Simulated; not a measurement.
# AgSb2: from a guess to a relaxed structure, part 2 of 2

The task: take a trial cell of AgSb2 to zero force and stress.

DFT PBE, scalar-relativistic, plane waves, PAW. The steps go on from the part before.

**4. Final relaxation**

The end of the coarse run is made exact in the group found at a tolerance of 0.06 Å and reduced to its primitive cell.

input.yaml

```yaml
crystal:
  lattice:
    - [4.5259487122, 0.0, 0.0]
    - [0.0, 4.5259487122, 0.0]
    - [0.0, 0.0, 3.9967304875]
  atoms:
    - { symbol: Ag, position: [0.0, 0.0, 0.5] }
    - { symbol: Sb, position: [0.0, 0.5, 0.0] }
    - { symbol: Sb, position: [0.5, 0.0, 0.0] }
basis:
  ecutwfc: 420
kpoints:
  mp_grid: { grid: [10, 10, 12] }
hamiltonian:
  xc: pbe
scf:
  occupations: { method: gaussian, width: 0.1 }
output:
  forces: true
  stress: true
  eigenvalues: true
relax:
  adjacent_minimum: "off"
  f_tol: 0.01
  max_steps: 80
  cell: { stress_tol: 0.05 }
```

On the command line:

```console
> dft run input.yaml --threads 1 --pin off --max-ram 2048MiB --backend cpu --events-out ev --progress --plain --runs-dir out
```

The program printed:

```text
Warning: RAYON_NUM_THREADS=1 ignored (pool sized by the plan → 1); use --threads N
Engine: dft, x86_64-unknown-linux-gnu
Pseudopotentials: kind: paw
Pseudopotential: Ag, paw, valence charge 19, recommended cutoff 420 eV (normal), Ag.paw
Pseudopotential: Sb, paw, valence charge 15, recommended cutoff 420 eV (normal), Sb.paw
Functional definition: PBE
  parameter kappa = 0.804
  parameter beta = 0.06672455060314922
  exchange = pbe_x(kappa = kappa, mu = beta*pi^2/3)
  correlation = pbe_c(beta = beta)
Crystal: 3 atoms, lattice volume = 81.870 Å³
Basis set: ecut = 420 eV, 1621 PW (Γ), exchange–correlation on 64×64×54 points (8 copies of the dense FFT grid, shifted against one another)
Bands: 30, of which v1, the nominal top of the filled ones, is band 25 counted from 1 (24 counted from 0)
Symmetry: 16 space group operations
Space group: P4/mmm (ITA 123), of the structure as read, at distance tolerance 4.3e-5 Å
k-points: 147 of 1200
Non-local potential: Ag, projectors of the file, l = 0: 3, l = 1: 2, l = 2: 2, l = 3: 1
Non-local potential: Sb, projectors of the file, l = 0: 2, l = 1: 2, l = 2: 2, l = 3: 2
PAW form: soft (Blöchl's): semilocal exchange-correlation on the pseudo side does not see the compensation charge
PAW one-centre angular grid: Ag, 590 points (default); XC on 64 Gauss nodes
PAW one-centre angular grid: Sb, 590 points (default); XC on 64 Gauss nodes
Initial density: superposition of atomic densities (neutral atoms: chi_scale 0, normalization atom), corrected by the library's trained network
Initial wavefunctions: pseudopotential atomic-orbital guess
Functional: x = pbe(κ = 0.804, μ = 0.2195149727645171), c = pbe(β = 0.06672455060314922)
SCF iter   1: F=—  HF=-20559.019822 eV  |F-HF|=—  |Δ(HF+E_count)|=         —  Δρ=1.30e-3  dr2=2.36e-3  ethr=1.77e-3  ⟨swp⟩=6.7  Hψ=18667  notcnv=0
preconditioner: auto → LDOS  [metal: Δε(μ)=0.006 eV  Ē_g=8.484 eV  σ=0.100 eV  W_gap=0.04  n_scr=18 (ndim 8)  ℏωp=18.8 eV  f_vac=0.054  D(μ)=1.49/eV (n_scr^D=6)  β→1.0]
SCF iter   2: F=—  HF=-20559.019992 eV  |F-HF|=—  |Δ(HF+E_count)|=   1.71e-4  Δρ=3.95e-4  dr2=1.17e-4  ethr=4.81e-6  ⟨swp⟩=2.4  Hψ=8363  notcnv=0  defer=19
SCF iter   3: F=—  HF=-20559.020039 eV  |F-HF|=—  |Δ(HF+E_count)|=   4.63e-5  Δρ=2.00e-4  dr2=2.59e-5  ethr=2.38e-7  ⟨swp⟩=2.0  Hψ=7663  notcnv=0  defer=19
SCF iter   4: F=—  HF=-20559.020046 eV  |F-HF|=—  |Δ(HF+E_count)|=   6.86e-6  Δρ=7.68e-5  dr2=4.42e-6  ethr=5.28e-8  ⟨swp⟩=2.0  Hψ=7851  notcnv=0  defer=19
SCF iter   5: F=—  HF=-20559.020045 eV  |F-HF|=—  |Δ(HF+E_count)|=   8.84e-7  Δρ=2.40e-5  dr2=4.27e-7  ethr=9.01e-9  ⟨swp⟩=2.0  Hψ=5664  notcnv=0  defer=19
SCF iter   6: F=-20559.020045 eV  HF=-20559.020045 eV  |F-HF|=7.59e-9  |Δ(HF+E_count)|=   8.54e-8  Δρ=5.99e-6  dr2=2.30e-8  ethr=2.04e-10  ⟨swp⟩=8.4  Hψ=20279  notcnv=0
SCF 1 converged in 6 iterations: F = -20559.020045 eV  dr2 = 2.30e-8
relax step   1: F+E_penalty+E_count = -20559.02004461 eV  Δ(F+E_penalty+E_count) = +0.000e0 eV  max|allowed force component| = 3.340e-29 eV/Å  Δτ_max = 0.0000 Å  P = -0.097 GPa  Ω = 81.870 Å³  (6 SCF iters, dr2 threshold 1.00e-7 eV, accepted)
Crystal: 3 atoms, lattice volume = 81.687 Å³
Initial density: handed on by an earlier stage of this run
Initial wavefunctions: those handed on with the density
iter 1 solved again at ethr=1.55e-6 eV; its pass at ethr=3.10e-3 eV (dr2=7.61e-4 eV) is discarded
SCF iter   1: F=—  HF=-20559.040961 eV  |F-HF|=—  |Δ(HF+E_count)|=         —  Δρ=9.64e-4  dr2=6.47e-4  ethr=1.55e-6  ⟨swp⟩=2.3  Hψ=26100  notcnv=0
preconditioner: auto → LDOS  [metal: Δε(μ)=0.003 eV  Ē_g=8.490 eV  σ=0.100 eV  W_gap=0.02  n_scr=18 (ndim 8)  ℏωp=18.8 eV  f_vac=0.055  D(μ)=1.62/eV (n_scr^D=6)  β→1.0]
SCF iter   2: F=—  HF=-20559.041064 eV  |F-HF|=—  |Δ(HF+E_count)|=   1.02e-4  Δρ=5.93e-4  dr2=2.33e-4  ethr=1.32e-6  ⟨swp⟩=2.1  Hψ=7994  notcnv=0
SCF iter   3: F=—  HF=-20559.041055 eV  |F-HF|=—  |Δ(HF+E_count)|=   8.90e-6  Δρ=2.63e-4  dr2=4.32e-5  ethr=4.76e-7  ⟨swp⟩=2.0  Hψ=7967  notcnv=0
SCF iter   4: F=—  HF=-20559.041045 eV  |F-HF|=—  |Δ(HF+E_count)|=   9.25e-6  Δρ=6.27e-5  dr2=2.82e-6  ethr=8.82e-8  ⟨swp⟩=2.0  Hψ=7167  notcnv=0
SCF iter   5: F=-20559.041045 eV  HF=-20559.041045 eV  |F-HF|=8.93e-8  |Δ(HF+E_count)|=   3.34e-7  Δρ=1.39e-5  dr2=1.40e-7  ethr=6.12e-10  ⟨swp⟩=3.6  Hψ=18224  notcnv=0
SCF 2 converged in 5 iterations: F = -20559.041045 eV  dr2 = 1.40e-7
relax step   2: F+E_penalty+E_count = -20559.04104498 eV  Δ(F+E_penalty+E_count) = -2.100e-2 eV  max|allowed force component| = 3.115e-29 eV/Å  Δτ_max = 0.0000 Å  P = +0.200 GPa  Ω = 81.687 Å³  energy of the carried Pulay correction = +5.344e-5 eV  (5 SCF iters, dr2 threshold 3.00e-7 eV, accepted)
Crystal: 3 atoms, lattice volume = 82.600 Å³
Basis set: ecut = 420 eV, 1653 PW (Γ), exchange–correlation on 64×64×54 points (8 copies of the dense FFT grid, shifted against one another)
iter 1 solved again at ethr=2.56e-6 eV; its pass at ethr=3.10e-3 eV (dr2=1.26e-3 eV) is discarded
SCF iter   1: F=—  HF=-20559.043566 eV  |F-HF|=—  |Δ(HF+E_count)|=         —  Δρ=1.10e-3  dr2=1.25e-3  ethr=2.56e-6  ⟨swp⟩=1.6  Hψ=25232  notcnv=0
preconditioner: auto → LDOS  [metal: Δε(μ)=0.039 eV  Ē_g=8.445 eV  σ=0.100 eV  W_gap=0.22  n_scr=18 (ndim 8)  ℏωp=18.7 eV  f_vac=0.058  D(μ)=1.78/eV (n_scr^D=6)  β→1.0]
SCF iter   2: F=—  HF=-20559.043471 eV  |F-HF|=—  |Δ(HF+E_count)|=   9.48e-5  Δρ=9.60e-4  dr2=5.62e-4  ethr=2.56e-6  ⟨swp⟩=2.0  Hψ=8006  notcnv=0
SCF iter   3: F=—  HF=-20559.043325 eV  |F-HF|=—  |Δ(HF+E_count)|=   1.46e-4  Δρ=1.60e-4  dr2=2.03e-5  ethr=1.15e-6  ⟨swp⟩=2.0  Hψ=7925  notcnv=0
SCF iter   4: F=—  HF=-20559.043366 eV  |F-HF|=—  |Δ(HF+E_count)|=   4.00e-5  Δρ=1.98e-5  dr2=2.74e-7  ethr=6.12e-10  ⟨swp⟩=5.1  Hψ=22224  notcnv=0
SCF iter   5: F=-20559.043366 eV  HF=-20559.043366 eV  |F-HF|=6.16e-9  |Δ(HF+E_count)|=   2.53e-7  Δρ=4.22e-6  dr2=1.51e-8  ethr=5.59e-10  ⟨swp⟩=2.5  Hψ=14692  notcnv=0
SCF 3 converged in 5 iterations: F = -20559.043366 eV  dr2 = 1.51e-8
relax step   3: F+E_penalty+E_count = -20559.04336576 eV  Δ(F+E_penalty+E_count) = -2.321e-3 eV  max|allowed force component| = 1.906e-29 eV/Å  Δτ_max = 0.0000 Å  P = -0.313 GPa  Ω = 82.600 Å³  energy of the carried Pulay correction = -1.614e-4 eV  (5 SCF iters, dr2 threshold 3.00e-7 eV, accepted)
Crystal: 3 atoms, lattice volume = 82.018 Å³
iter 1 solved again at ethr=3.76e-7 eV; its pass at ethr=3.10e-3 eV (dr2=1.84e-4 eV) is discarded
SCF iter   1: F=—  HF=-20559.043810 eV  |F-HF|=—  |Δ(HF+E_count)|=         —  Δρ=3.23e-4  dr2=1.42e-4  ethr=3.76e-7  ⟨swp⟩=2.9  Hψ=23352  notcnv=0
preconditioner: auto → LDOS  [metal: Δε(μ)=0.016 eV  Ē_g=8.463 eV  σ=0.100 eV  W_gap=0.09  n_scr=18 (ndim 8)  ℏωp=18.8 eV  f_vac=0.057  D(μ)=1.71/eV (n_scr^D=6)  β→1.0]
SCF iter   2: F=—  HF=-20559.043838 eV  |F-HF|=—  |Δ(HF+E_count)|=   2.75e-5  Δρ=2.10e-4  dr2=2.70e-5  ethr=2.89e-7  ⟨swp⟩=2.0  Hψ=6225  notcnv=0
SCF iter   3: F=—  HF=-20559.043833 eV  |F-HF|=—  |Δ(HF+E_count)|=   4.52e-6  Δρ=1.11e-4  dr2=8.26e-6  ethr=5.50e-8  ⟨swp⟩=2.0  Hψ=7998  notcnv=0
SCF iter   4: F=—  HF=-20559.043831 eV  |F-HF|=—  |Δ(HF+E_count)|=   1.78e-6  Δρ=3.94e-5  dr2=1.22e-6  ethr=1.68e-8  ⟨swp⟩=2.0  Hψ=5158  notcnv=0
SCF iter   5: F=-20559.043831 eV  HF=-20559.043831 eV  |F-HF|=5.08e-8  |Δ(HF+E_count)|=   2.46e-7  Δρ=9.02e-6  dr2=5.98e-8  ethr=6.12e-10  ⟨swp⟩=5.6  Hψ=16571  notcnv=0
SCF 4 converged in 5 iterations: F = -20559.043831 eV  dr2 = 5.98e-8
relax step   4: F+E_penalty+E_count = -20559.04383094 eV  Δ(F+E_penalty+E_count) = -4.652e-4 eV  max|allowed force component| = 1.920e-29 eV/Å  Δτ_max = 0.0000 Å  P = +0.136 GPa  Ω = 82.018 Å³  energy of the carried Pulay correction = -2.020e-5 eV  (5 SCF iters, dr2 threshold 3.00e-7 eV, accepted)
Crystal: 3 atoms, lattice volume = 82.165 Å³
iter 1 solved again at ethr=6.24e-8 eV; its pass at ethr=3.10e-3 eV (dr2=3.06e-5 eV) is discarded
SCF iter   1: F=—  HF=-20559.043911 eV  |F-HF|=—  |Δ(HF+E_count)|=         —  Δρ=8.91e-5  dr2=7.70e-6  ethr=6.24e-8  ⟨swp⟩=3.0  Hψ=23198  notcnv=0
preconditioner: auto → LDOS  [metal: Δε(μ)=0.025 eV  Ē_g=8.460 eV  σ=0.100 eV  W_gap=0.14  n_scr=18 (ndim 8)  ℏωp=18.8 eV  f_vac=0.057  D(μ)=1.76/eV (n_scr^D=6)  β→1.0]
SCF iter   2: F=—  HF=-20559.043956 eV  |F-HF|=—  |Δ(HF+E_count)|=   4.56e-5  Δρ=2.36e-5  dr2=5.48e-7  ethr=1.57e-8  ⟨swp⟩=2.0  Hψ=5416  notcnv=0
SCF iter   3: F=—  HF=-20559.043956 eV  |F-HF|=—  |Δ(HF+E_count)|=   7.58e-8  Δρ=1.73e-5  dr2=1.81e-7  ethr=1.89e-10  ⟨swp⟩=6.8  Hψ=20220  notcnv=0
SCF iter   4: F=-20559.043956 eV  HF=-20559.043956 eV  |F-HF|=3.35e-9  |Δ(HF+E_count)|=   5.20e-8  Δρ=3.56e-6  dr2=8.37e-9  ethr=1.89e-10  ⟨swp⟩=4.3  Hψ=13643  notcnv=0
SCF 5 converged in 4 iterations: F = -20559.043956 eV  dr2 = 8.37e-9
relax step   5: F+E_penalty+E_count = -20559.04395636 eV  Δ(F+E_penalty+E_count) = -1.254e-4 eV  max|allowed force component| = 4.207e-30 eV/Å  Δτ_max = 0.0000 Å  P = +0.002 GPa  Ω = 82.165 Å³  energy of the carried Pulay correction = -5.661e-5 eV  (4 SCF iters, dr2 threshold 9.28e-8 eV, accepted)
Basis set: ecut = 420 eV, 1621 PW (Γ), exchange–correlation on 60×60×60 points (8 copies of the dense FFT grid, shifted against one another)
Initial wavefunctions: pseudopotential atomic-orbital guess (no wavefunctions were taken with the density)
iter 1 solved again at ethr=8.19e-8 eV; its pass at ethr=3.10e-3 eV (dr2=4.01e-5 eV) is discarded
SCF iter   1: F=—  HF=-20559.043926 eV  |F-HF|=—  |Δ(HF+E_count)|=         —  Δρ=8.04e-5  dr2=5.16e-7  ethr=8.19e-8  ⟨swp⟩=3.6  Hψ=29780  notcnv=0
preconditioner: auto → LDOS  [metal: Δε(μ)=0.025 eV  Ē_g=8.459 eV  σ=0.100 eV  W_gap=0.14  n_scr=18 (ndim 8)  ℏωp=18.8 eV  f_vac=0.059  D(μ)=1.76/eV (n_scr^D=6)  β→1.0]
SCF iter   2: F=—  HF=-20559.043929 eV  |F-HF|=—  |Δ(HF+E_count)|=   3.29e-6  Δρ=9.82e-6  dr2=3.98e-8  ethr=1.05e-9  ⟨swp⟩=2.0  Hψ=8019  notcnv=0
SCF iter   3: F=—  HF=-20559.043929 eV  |F-HF|=—  |Δ(HF+E_count)|=   1.32e-8  Δρ=4.08e-6  dr2=9.84e-9  ethr=8.11e-11  ⟨swp⟩=2.0  Hψ=7984  notcnv=0
SCF iter   4: F=—  HF=-20559.043929 eV  |F-HF|=—  |Δ(HF+E_count)|=  6.91e-10  Δρ=5.15e-7  dr2=1.11e-10  ethr=2.01e-11  ⟨swp⟩=2.0  Hψ=7869  notcnv=0
SCF iter   5: F=-20559.043929 eV  HF=-20559.043929 eV  |F-HF|=0.00e0  |Δ(HF+E_count)|=  2.73e-10  Δρ=1.08e-7  dr2=7.83e-12  ethr=1.00e-12  ⟨swp⟩=6.7  Hψ=20767  notcnv=0
SCF 6 converged in 5 iterations: F = -20559.043929 eV  dr2 = 7.83e-12
relax step   6: F+E_penalty+E_count = -20559.04392878 eV  Δ(F+E_penalty+E_count) = +2.757e-5 eV  max|allowed force component| = 4.207e-30 eV/Å  Δτ_max = 0.0000 Å  P = +0.000 GPa  Ω = 82.165 Å³  stress off target by 8.66e-3 GPa  SCF on the basis re-selected at this cell (its energy is not comparable with the rows above)  (5 SCF iters)
basis re-selected at this cell: Δ(F+E_penalty+E_count) = +2.757e-5 eV, ΔP = -0.002 GPa vs the last step (what re-selecting the basis moved, of the pressure what is left beyond the Pulay correction that the steps carried, after the strain that the cell walked since its last selection, with what the two solves' SCF thresholds leave and, on support functions, any second-order correction that the steps lacked; it is no measure of the basis error at this ecutwfc). The dense FFT grid was sized anew with the basis: this SCF ran on 30×30×30 points, the steps before it on 32×32×27, so part of this shift can come from that change (see relax.cell in the input reference). This SCF's stress stands 8.66e-3 GPa from its target on what of the cell is left free (relax.cell.stress_tol is 5.00e-2 GPa) and its largest allowed force component is 4.21e-30 eV/Å (relax.f_tol is 1.00e-2 eV/Å): within both
SCF converged after 5 iterations
Free energy (F): -20559.043929 eV
Harris-Foulkes:  -20559.043929 eV  (|F-HF|=0.00e0)
Internal energy: -20559.035148 eV  (E = F + TS)
E sigma→0 (E₀):  -20559.039538 eV
Entropy (-TS):   -0.008781 eV (-2.927 meV/atom)
Fermi energy:    10.572378 eV
--- Per-component energies (eV) ---
  E_band       = -681.489301
  E_kinetic    = 939.689829
  E_local      = -6315.548116  (includes V_loc(G=0)·N_el)
  E_nonlocal   = 803.988832
  E_hartree    = 2857.972940
  E_xc         = -460.981059
  E_vxc        = -426.289653  (∫ρ·V_xc dr)
  E_paw        = -13052.120952  (= ΣΔE_a)
  E_vpaw       = -1399.276425  (= ΣTr[D̂ρ^β])
  E_aug_tail   = 0.000312  (compensation charges beyond the density's cutoff)
  E_ewald      = -5332.036934
  E_smearing   = -0.008781  (= −TS)
  E_closure    = 0.000000  (closes the sum)
  Σ components = -20559.043929   (vs F -20559.043929, Δ=0.00e0)
--- Forces (eV/Å), atoms counted from 1 ---
  atom   1  Ag     0.00000000     0.00000000     0.00000000
  atom   2  Sb     0.00000000     0.00000000     0.00000000
  atom   3  Sb    -0.00000000     0.00000000     0.00000000
  max |Σ_I F_I| component: 6.51e-30 eV/Å
--- Stress (GPa, compression-positive) ---
       -0.004155       0.000000       0.000000
        0.000000      -0.004155       0.000000
        0.000000       0.000000       0.008664
  P = ⅓ Tr σ = 0.0001 GPa (0.001 kbar)
--- Band table (eV; the first three rows and the last of 147) ---
  k-point 0: bands = ["-81.5828", "-45.0967", "-45.0475", "-45.0475", "-18.6135", "-18.5499", "-18.5047", "-18.4926", "-18.4926", "-18.4599", "-18.4470", "-18.4470", "-18.4251", "-18.3935", "-1.1899", "3.5221", "5.7647", "5.9565", "5.9565", "6.1866", "6.9117", "7.3460", "7.3460", "8.7502", "11.1952", "13.0466", "14.0202", "14.0202", "14.0959", "18.3831"]
  k-point 1: bands = ["-81.5828", "-45.0967", "-45.0475", "-45.0475", "-18.6135", "-18.5499", "-18.5043", "-18.4927", "-18.4927", "-18.4599", "-18.4470", "-18.4470", "-18.4247", "-18.3935", "-1.1544", "3.5645", "5.7754", "5.8623", "5.8623", "6.1876", "6.8506", "7.4898", "7.4898", "8.2806", "11.6284", "12.9339", "14.0579", "14.0579", "14.2919", "18.0408"]
  k-point 2: bands = ["-81.5828", "-45.0968", "-45.0475", "-45.0475", "-18.6135", "-18.5497", "-18.5033", "-18.4928", "-18.4928", "-18.4598", "-18.4472", "-18.4472", "-18.4236", "-18.3935", "-1.0531", "3.6894", "5.6625", "5.6625", "5.7963", "6.1904", "6.6722", "7.4200", "7.8334", "7.8334", "12.2986", "12.6614", "14.1627", "14.1627", "14.9640", "17.0023"]
  k-point 146: bands = ["-81.5828", "-45.0972", "-45.0476", "-45.0476", "-18.5494", "-18.5494", "-18.5082", "-18.4979", "-18.4979", "-18.4853", "-18.4567", "-18.4370", "-18.4162", "-18.4162", "1.5695", "1.5695", "5.3486", "6.0310", "6.1834", "6.1986", "6.3153", "6.7194", "6.7194", "7.9856", "7.9856", "9.6804", "13.6640", "16.2001", "16.7545", "21.2101"]
--- Relaxed structure (5 steps of the walk, 5 accepted, 1 SCFs on fresh bases) ---
  F+E_penalty+E_count = -20559.04392878 eV   max|allowed force component| = 4.207e-30 eV/Å   (the final SCF, on the basis selected at the relaxed cell)
  cell:  # Å, volume = 82.1650 Å³
    - [4.437808861206114, 1.0037188451897798e-34, 0.0]
    - [1.0037188451897798e-34, 4.437808861206114, 0.0]
    - [0.0, 0.0, 4.17205382370776]
  atoms:
    - { symbol: Ag, position: [-3.2863655331115487e-36, 5.670625458872666e-38, 0.5] }
    - { symbol: Sb, position: [-7.743217420482002e-36, 0.5, 0.0] }
    - { symbol: Sb, position: [0.5, -7.757069329999844e-37, 0.0] }
```

Wall time 35 s (1 thread of AMD EPYC 9R45 (Zen 5), shared host); peak memory 0.62 GiB.

Step by step:

| step | energy from step 1 (eV/cell) | largest force component (eV/Å) | pressure (GPa) | volume (Å³) |
| --- | --- | --- | --- | --- |
| 1 | 0.0000 | 0.0000 | -0.10 | 81.87 |
| 2 | -0.0210 | 0.0000 | 0.20 | 81.69 |
| 3 | -0.0233 | 0.0000 | -0.31 | 82.60 |
| 4 | -0.0238 | 0.0000 | 0.14 | 82.02 |
| 5 | -0.0239 | 0.0000 | 0.00 | 82.17 |
| 6 | -0.0239 | 0.0000 | 0.00 | 82.17 |

Step 1 is the start. Step 6 repeats the geometry before it on a plane-wave basis chosen anew for that cell, so its energy need not be comparable with the rows above.

|  | before | after | change |
| --- | --- | --- | --- |
| a (Å) | 4.526 | 4.438 | -1.9 % |
| b (Å) | 4.526 | 4.438 | -1.9 % |
| c (Å) | 3.997 | 4.172 | +4.4 % |
| volume (Å³/atom) | 27.29 | 27.39 | +0.4 % |
| shortest distance (Å) | 3.019 | 3.045 | +0.9 % |
| space group (0.01 Å) | P4/mmm | P4/mmm | same |

Forces and stress were held to the start's 16 operations: a distortion of lower symmetry was not tested.

**5. Changed: dispersion d4, scf.algorithm direct_min**

input.yaml

```yaml
crystal:
  lattice:
    - [4.4378088612, 0.0, 0.0]
    - [0.0, 4.4378088612, 0.0]
    - [0.0, 0.0, 4.1720538237]
  atoms:
    - { symbol: Ag, position: [0.0, 0.0, 0.5] }
    - { symbol: Sb, position: [0.0, 0.5, 0.0] }
    - { symbol: Sb, position: [0.5, 0.0, 0.0] }
basis:
  ecutwfc: 420
kpoints:
  mp_grid: { grid: [10, 10, 12] }
hamiltonian:
  xc: pbe
  dispersion: d4
scf:
  occupations: { method: gaussian, width: 0.1 }
  algorithm: direct_min
output:
  forces: true
  eigenvalues: true
  stress: true
```

On the command line:

```console
> dft run input.yaml --threads 1 --pin off --max-ram 2048MiB --backend cpu --events-out ev --progress --plain --runs-dir out
```

The program printed, cut to the lines that bear on the results:

```text
Warning: RAYON_NUM_THREADS=1 ignored (pool sized by the plan → 1); use --threads N
[...]
[... 4 set-up lines as earlier in the session ...]
[...]
Crystal: 3 atoms, lattice volume = 82.165 Å³
Basis set: ecut = 420 eV, 1621 PW (Γ), exchange–correlation on 60×60×60 points (8 copies of the dense FFT grid, shifted against one another)
Bands: 30, of which v1, the nominal top of the filled ones, is band 25 counted from 1 (24 counted from 0)
[... 2 set-up lines as earlier in the session ...]
k-points: 147 of 1200
[...]
SCF iter   1: F=—  HF=-20560.494836 eV  |F-HF|=—  |Δ(HF+E_count)|=         —  Δρ=1.40e-3  dr2=3.40e-3  ethr=1.77e-3  ⟨swp⟩=8.5  Hψ=18115  notcnv=0
[...]
SCF iter   5: F=-20560.495359 eV  HF=-20560.495359 eV  |F-HF|=9.43e-9  |Δ(HF+E_count)|=   4.91e-8  Δρ=4.20e-6  dr2=1.22e-8  ethr=1.52e-9  ⟨swp⟩=3.2  Hψ=10683  notcnv=0  defer=1
[...]
SCF converged after 5 iterations
Stability not checked: this state was not tested for a lower state beside it, because a direct minimisation reached the state, and no test of it is asked (direct_minimisation; see scf.lower_state_search)
Free energy (F): -20560.495359 eV
[...]
E sigma→0 (E₀):  -20560.490969 eV
Entropy (-TS):   -0.008781 eV (-2.927 meV/atom)
Fermi energy:    10.572400 eV
[...]
--- Forces (eV/Å), atoms counted from 1 ---
  atom   1  Ag     0.00000000     0.00000000     0.00000000
  atom   2  Sb     0.00000000    -0.00000000     0.00000000
  atom   3  Sb     0.00000000    -0.00000000     0.00000000
[...]
--- Stress (GPa, compression-positive) ---
       -2.797285       0.000000       0.000000
        0.000000      -2.797285       0.000000
        0.000000       0.000000      -2.890168
  P = ⅓ Tr σ = -2.8282 GPa (-28.282 kbar)
--- Band table (eV; the first three rows and the last of 147) ---
[...]
```

Wall time 17 s (1 thread of AMD EPYC 9R45 (Zen 5), shared host); peak memory 1 GiB.

```
    run     ending                                     energy change  pressure (GPa)  gap (eV)  force (eV/Å)  cycles  time
 step 4  converged                                                 0             0.0      0.00          0.00       -  35 s
variant  converged  -483.8 meV/atom (offset of the dispersion model)            -2.8      0.00          0.00       5  17 s
```

Changing the dispersion term and solver moves the energy by -483.8 meV/atom, and the pressure goes from 0.0 to -2.8 GPa. The dispersion term adds attraction between atoms and pulls the pressure down.

**6. Results**

This closing draws on all 2 parts. Changes of volume or cell count from the first structure of part 1.

```
                              quantity                                                                      value
symmetry at the end (tolerance 0.05 Å)                                               space group P4/mmm (No. 123)
                     conventional cell  a = 4.438 Å, b = 4.438 Å, c = 4.172 Å, α = 90.00°, β = 90.00°, γ = 90.00°
                                volume                                                              27.39 Å³/atom
              energy over the elements                                                              +0.16 eV/atom
                       gap on the mesh                                                               none (metal)
```

In words: The space group P4/mmm (No. 123) is kept, and the volume per atom grows by 7.4 % from the first guess. The formation energy is positive, so the separate elements lie lower. No finished test with a distortion of lower symmetry is shown, so the end may be a saddle point. Spin-orbit coupling is left out for Sb.
